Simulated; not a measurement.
# CaBr: energies, forces and stress near the listed structure, part 2 of 2

A set of self-consistent runs on CaBr under moves of single atoms, further strains and shifts, swapped elements, distortions that keep the symmetry, other functionals, to map its energy surface near the listed cell.

DFT PBEsol, scalar-relativistic, plane waves, PAW.

## Step 7: A distortion that keeps the symmetry

Against the listed cell: strain xx, yy, zz, yz, xz, xy = -2.6, -2.6, -1.1, +0.0, +0.0, +0.0 %.

input.yaml

```yaml
crystal:
  lattice:
    - [3.8156106723, 0.0, 0.0]
    - [-1.9078053362, 3.3044157732, 0.0]
    - [0.0, 0.0, 4.2937601397]
  atoms:
    - { symbol: Ca, position: [0.0, 0.0, 0.0] }
    - { symbol: Br, position: [0.33333333, 0.66666667, 0.5] }
basis:
  ecutwfc: 420
kpoints:
  mp_grid: { grid: [12, 12, 10] }
hamiltonian:
  xc: pbesol
scf:
  occupations: { method: gaussian, width: 0.1 }
output:
  forces: true
  stress: true
  eigenvalues: true
```

Command:

```console
> dft run input.yaml --threads 1 --pin off --max-ram 1331MiB --backend cpu --events-out ev --progress --plain --runs-dir out
```

Log, cut to the lines that bear on the results:

```text
Warning: RAYON_NUM_THREADS=1 ignored (pool sized by the plan → 1); use --threads N
[...]
Pseudopotentials: kind: paw
Pseudopotential: Ca, paw, valence charge 10, recommended cutoff 420 eV (normal), Ca.paw
Pseudopotential: Br, paw, valence charge 7, recommended cutoff 420 eV (normal), Br.paw
Functional definition: PBEsol
[...]
Crystal: 2 atoms, lattice volume = 54.137 Å³
Basis set: ecut = 420 eV, 1095 PW (Γ), exchange–correlation on 54×54×60 points (8 copies of the dense FFT grid, shifted against one another)
Bands: 13, of which v1, the nominal top of the filled ones, is band 9 counted from 1 (8 counted from 0)
Symmetry: 12 space group operations
Space group: P-6m2 (ITA 187), of the structure as read, at distance tolerance 3.8e-5 Å
k-points: 114 of 1440 (time reversal used)
[...]
SCF iter   1: F=—  HF=-4532.786160 eV  |F-HF|=—  |Δ(HF+E_count)|=         —  Δρ=2.81e-3  dr2=3.27e-3  ethr=1.77e-3  ⟨swp⟩=6.8  Hψ=10019  notcnv=0
[...]
SCF iter   6: F=-4532.786315 eV  HF=-4532.786315 eV  |F-HF|=3.13e-8  |Δ(HF+E_count)|=   2.88e-7  Δρ=6.42e-6  dr2=4.27e-8  ethr=5.88e-10  ⟨swp⟩=4.4  Hψ=7985  notcnv=0
[...]
SCF converged after 6 iterations
Free energy (F): -4532.786315 eV
[...]
E sigma→0 (E₀):  -4532.777890 eV
Entropy (-TS):   -0.016850 eV (-8.425 meV/atom)
Fermi energy:    8.444020 eV
[...]
--- Forces (eV/Å), atoms counted from 1 ---
  atom   1  Ca    -0.00000000     0.00000000     0.00000000
  atom   2  Br     0.00000000    -0.00000000    -0.00000000
[...]
--- Stress (GPa, compression-positive) ---
        0.004464      -0.000000       0.000000
       -0.000000       0.004464      -0.000000
        0.000000      -0.000000      -0.935438
  P = ⅓ Tr σ = -0.3088 GPa (-3.088 kbar)
--- Band table (eV; the first three rows and the last of 114) ---
  k-point 0: bands = ["-33.5333", "-14.6998", "-14.5595", "-14.5595", "-9.3514", "2.7591", "3.9233", "3.9233", "6.5932", "9.0014", "10.8983", "10.8983", "11.4390"]
[...]
```

Wall time 13 s (1 thread of an x86-64 CPU, shared host); peak memory 0.4 GiB.

## Step 8: One atom moved

What differs from the listed cell: atom 1 (Ca) moved by 0.15 Å.

input.yaml

```yaml
crystal:
  lattice:
    - [3.9170223818, 0.0, 0.0]
    - [-1.9585111909, 3.3922408898, 0.0]
    - [0.0, 0.0, 4.341034]
  atoms:
    - { symbol: Ca, position: [-0.0395017861, -0.0316870185, -0.0111885786] }
    - { symbol: Br, position: [0.33333333, 0.66666667, 0.5] }
basis:
  ecutwfc: 420
kpoints:
  mp_grid: { grid: [12, 12, 8] }
hamiltonian:
  xc: pbesol
scf:
  occupations: { method: gaussian, width: 0.1 }
output:
  forces: true
  stress: true
  eigenvalues: true
  write_density: true
  write_potential: true
  elf: true
  volumetric_format: npy
```

Command:

```console
> dft run input.yaml --threads 1 --pin off --max-ram 1331MiB --backend cpu --events-out ev --progress --plain --runs-dir out
```

Log, cut to the lines that bear on the results:

```text
Warning: RAYON_NUM_THREADS=1 ignored (pool sized by the plan → 1); use --threads N
[...]
[... 4 set-up lines as earlier in the session ...]
[...]
Crystal: 2 atoms, lattice volume = 57.681 Å³
Basis set: ecut = 420 eV, 1143 PW (Γ), exchange–correlation on 54×54×60 points (8 copies of the dense FFT grid, shifted against one another)
Bands: 13, of which v1, the nominal top of the filled ones, is band 9 counted from 1 (8 counted from 0)
Symmetry: 1 space group operations
Space group: P1 (ITA 1), of the structure as read, at distance tolerance 3.9e-5 Å
k-points: 580 of 1152 (time reversal used)
[...]
SCF iter   1: F=—  HF=-4532.755823 eV  |F-HF|=—  |Δ(HF+E_count)|=         —  Δρ=2.64e-3  dr2=3.24e-3  ethr=1.77e-3  ⟨swp⟩=6.4  Hψ=50921  notcnv=0
[...]
SCF iter   7: F=-4532.756128 eV  HF=-4532.756128 eV  |F-HF|=2.49e-8  |Δ(HF+E_count)|=   7.91e-8  Δρ=4.98e-6  dr2=3.11e-8  ethr=5.88e-10  ⟨swp⟩=10.3  Hψ=57288  notcnv=0
[...]
SCF converged after 7 iterations
Free energy (F): -4532.756128 eV
[...]
E sigma→0 (E₀):  -4532.747541 eV
Entropy (-TS):   -0.017173 eV (-8.587 meV/atom)
Fermi energy:    7.818700 eV
[...]
--- Forces (eV/Å), atoms counted from 1 ---
  atom   1  Ca     0.10291672     0.09629352     0.07836132
  atom   2  Br    -0.10291888    -0.09629399    -0.07840867
[...]
--- Stress (GPa, compression-positive) ---
       -1.435801       0.069890       0.105255
        0.069890      -1.530820       0.096439
        0.105255       0.096438      -0.993581
  P = ⅓ Tr σ = -1.3201 GPa (-13.201 kbar)
--- Band table (eV; the first three rows and the last of 580) ---
  k-point 0: bands = ["-34.3690", "-15.5159", "-15.4032", "-15.3901", "-9.7951", "2.2645", "3.2328", "3.2840", "5.9477", "8.2527", "10.0381", "10.2397", "10.5198"]
[...]
```

It took 100 s on 1 thread of an x86-64 CPU, shared host; peak memory 0.74 GiB.

Density in a lattice plane of the grid's cell (edges 3.92 and 4.34 Å, at 0.667 of the third edge), which holds Br.

Values in e/Å³, 12 rows by 10 columns:
```
0.11 0.07 0.07 0.07 0.07 0.07 0.09 0.17 0.27 0.22
0.08 0.09 0.13 0.16 0.15 0.12 0.09 0.10 0.12 0.11
0.09 0.17 0.33 0.46 0.43 0.28 0.14 0.08 0.06 0.06
0.13 0.36 0.79 1.03 1.00 0.65 0.27 0.10 0.05 0.06
0.19 0.62 1.16 0.78 0.94 1.07 0.43 0.13 0.05 0.06
0.22 0.76 1.10 0.20 0.45 1.17 0.52 0.14 0.05 0.07
0.19 0.62 1.16 0.78 0.94 1.07 0.43 0.13 0.05 0.06
0.13 0.36 0.79 1.03 1.00 0.65 0.26 0.09 0.05 0.05
0.08 0.17 0.33 0.46 0.43 0.28 0.14 0.07 0.05 0.05
0.07 0.09 0.12 0.15 0.15 0.12 0.09 0.08 0.10 0.08
0.10 0.07 0.07 0.07 0.07 0.07 0.08 0.15 0.23 0.18
0.12 0.06 0.05 0.05 0.05 0.06 0.09 0.22 0.36 0.28
```
Columns run along the first of these edges and rows up along the second, over one cell in 10 and 12 even steps from the bottom left corner. Atoms in the plane (fractional): Br at (0.33, 0.50).

ELF in the same plane.

Values, 12 rows by 10 columns:
```
0.08 0.08 0.14 0.17 0.16 0.10 0.06 0.15 0.28 0.22
0.06 0.17 0.37 0.47 0.45 0.29 0.09 0.05 0.09 0.07
0.16 0.51 0.72 0.77 0.77 0.68 0.36 0.08 0.03 0.04
0.45 0.78 0.86 0.79 0.82 0.85 0.71 0.27 0.04 0.08
0.65 0.87 0.73 0.15 0.28 0.85 0.82 0.48 0.06 0.13
0.70 0.87 0.48 0.01 0.01 0.77 0.85 0.54 0.07 0.14
0.65 0.87 0.73 0.15 0.28 0.85 0.82 0.48 0.06 0.13
0.47 0.78 0.86 0.79 0.83 0.86 0.72 0.29 0.05 0.08
0.18 0.53 0.72 0.78 0.77 0.68 0.39 0.09 0.03 0.04
0.06 0.18 0.38 0.47 0.46 0.31 0.09 0.05 0.06 0.05
0.07 0.08 0.14 0.17 0.16 0.10 0.05 0.12 0.23 0.18
0.11 0.08 0.11 0.11 0.10 0.07 0.07 0.22 0.38 0.30
```
Columns run along the first of these edges and rows up along the second, over one cell in 10 and 12 even steps from the bottom left corner. Atoms in the plane (fractional): Br at (0.33, 0.50).

Both are smooth fields of the valence electrons: close to the nuclei they are not physical.

The highest ELF values outside the cores: 0.89 in the shell around Br, 0.9 Å from Br; 0.84 between the atoms, 2.2 Å from Ca.

## Step 9: Another functional, on a distorted cell: r2SCAN

Against the listed cell: strain xx, yy, zz, yz, xz, xy = -1.9, -1.9, +4.1, +0.0, +0.0, +0.0 %.

input.yaml

```yaml
crystal:
  lattice:
    - [3.8413455094, 0.0, 0.0]
    - [-1.9206727547, 3.3267027958, 0.0]
    - [0.0, 0.0, 4.5176272631]
  atoms:
    - { symbol: Ca, position: [0.0, 0.0, 0.0] }
    - { symbol: Br, position: [0.33333333, 0.66666667, 0.5] }
basis:
  ecutwfc: 500
kpoints:
  mp_grid: { grid: [12, 12, 10] }
hamiltonian:
  xc: r2scan
scf:
  occupations: { method: gaussian, width: 0.1 }
output:
  forces: true
  stress: true
  eigenvalues: true
```

Command:

```console
> dft run input.yaml --threads 1 --pin off --max-ram 1331MiB --backend cpu --events-out ev --progress --plain --runs-dir out
```

Log, cut to the lines that bear on the results:

```text
Warning: RAYON_NUM_THREADS=1 ignored (pool sized by the plan → 1); use --threads N
[...]
[... 1 set-up line as earlier in the session ...]
Pseudopotential: Ca, paw, valence charge 10, recommended cutoff 500 eV (meta_gga), Ca.paw
Pseudopotential: Br, paw, valence charge 7, recommended cutoff 500 eV (meta_gga), Br.paw
Functional definition: r2SCAN
[...]
Crystal: 2 atoms, lattice volume = 57.731 Å³
Basis set: ecut = 500 eV, 1463 PW (Γ), exchange–correlation on 120×120×144 points (64 copies of the dense FFT grid, shifted against one another)
Bands: 13, of which v1, the nominal top of the filled ones, is band 9 counted from 1 (8 counted from 0)
[... 2 set-up lines as earlier in the session ...]
k-points: 114 of 1440 (time reversal used)
[...]
SCF iter   1: F=—  HF=-4617.245650 eV  |F-HF|=—  |Δ(HF+E_count)|=         —  Δρ=5.27e-3  dr2=2.38e-2  dr2_τ=4.49e-3  ethr=1.77e-3  ⟨swp⟩=6.7  Hψ=10505  notcnv=0
[...]
SCF iter   7: F=-4617.293506 eV  HF=-4617.293506 eV  |F-HF|=5.64e-11  |Δ(HF+E_count)|=   1.36e-7  Δρ=1.72e-6  dr2=3.23e-9  dr2_τ=8.23e-11  ethr=5.88e-10  ⟨swp⟩=6.3  Hψ=7604  notcnv=0
[...]
SCF converged after 7 iterations
Free energy (F): -4617.293506 eV
[...]
E sigma→0 (E₀):  -4617.284661 eV
Entropy (-TS):   -0.017691 eV (-8.845 meV/atom)
Fermi energy:    7.920138 eV
[...]
--- Forces (eV/Å), atoms counted from 1 ---
  atom   1  Ca     0.00000000     0.00000000    -0.00000000
  atom   2  Br     0.00000000    -0.00000000     0.00000000
[...]
--- Stress (GPa, compression-positive) ---
        0.705595       0.000000      -0.000000
        0.000000       0.705595      -0.000000
       -0.000000      -0.000000      -2.157629
  P = ⅓ Tr σ = -0.2488 GPa (-2.488 kbar)
--- Band table (eV; the first three rows and the last of 114) ---
  k-point 0: bands = ["-36.3300", "-16.5070", "-16.3854", "-16.3854", "-10.3809", "1.8844", "3.3041", "3.3041", "5.9705", "9.1040", "10.4293", "10.4293", "11.1202"]
[...]
```

It took 33 s on 1 thread of an x86-64 CPU, shared host; peak memory 0.55 GiB.

## Step 10: All points side by side

This closing draws on all 2 parts.

| step | case | energy (meV/atom) | pressure (GPa) | largest force (eV/Å) | gap on the mesh (eV) |
| --- | --- | --- | --- | --- | --- |
| 2 | a change within a subgroup | +0.0 | -0.3 | 0.37 | 0.00 |
| 5 | one element swapped, cell strained: Ca → Ba | n/a | -1.2 | 0.00 | 0.00 |
| 6 | a distortion that keeps the symmetry | +16.1 | -2.5 | 0.00 | 0.00 |
| 7 | a distortion that keeps the symmetry | -19.7 | -0.3 | 0.00 | 0.00 |
| 8 | one atom moved | -4.6* | -1.3 | 0.16 | 0.00 |
| 9 | another functional, on a distorted cell: r2SCAN | n/a | -0.2 | 0.00 | 0.00 |

Energies are counted from step 2, with the smearing taken to zero; a star marks another k mesh, which can shift energies by itself, so starred rows don't rank against the others. Other atoms or functionals have another zero of energy (n/a). A gap of 0.00 means none on the mesh at this level.

In words: Among the distorted cells of the listed formula and level the largest force, 0.37 eV/Å, comes in step 2, shared by 2 atoms. The distorted cells of the listed formula and level show no gap on the mesh. The final runs have no spin polarisation, so no magnetic state was tried and one may lie lower.
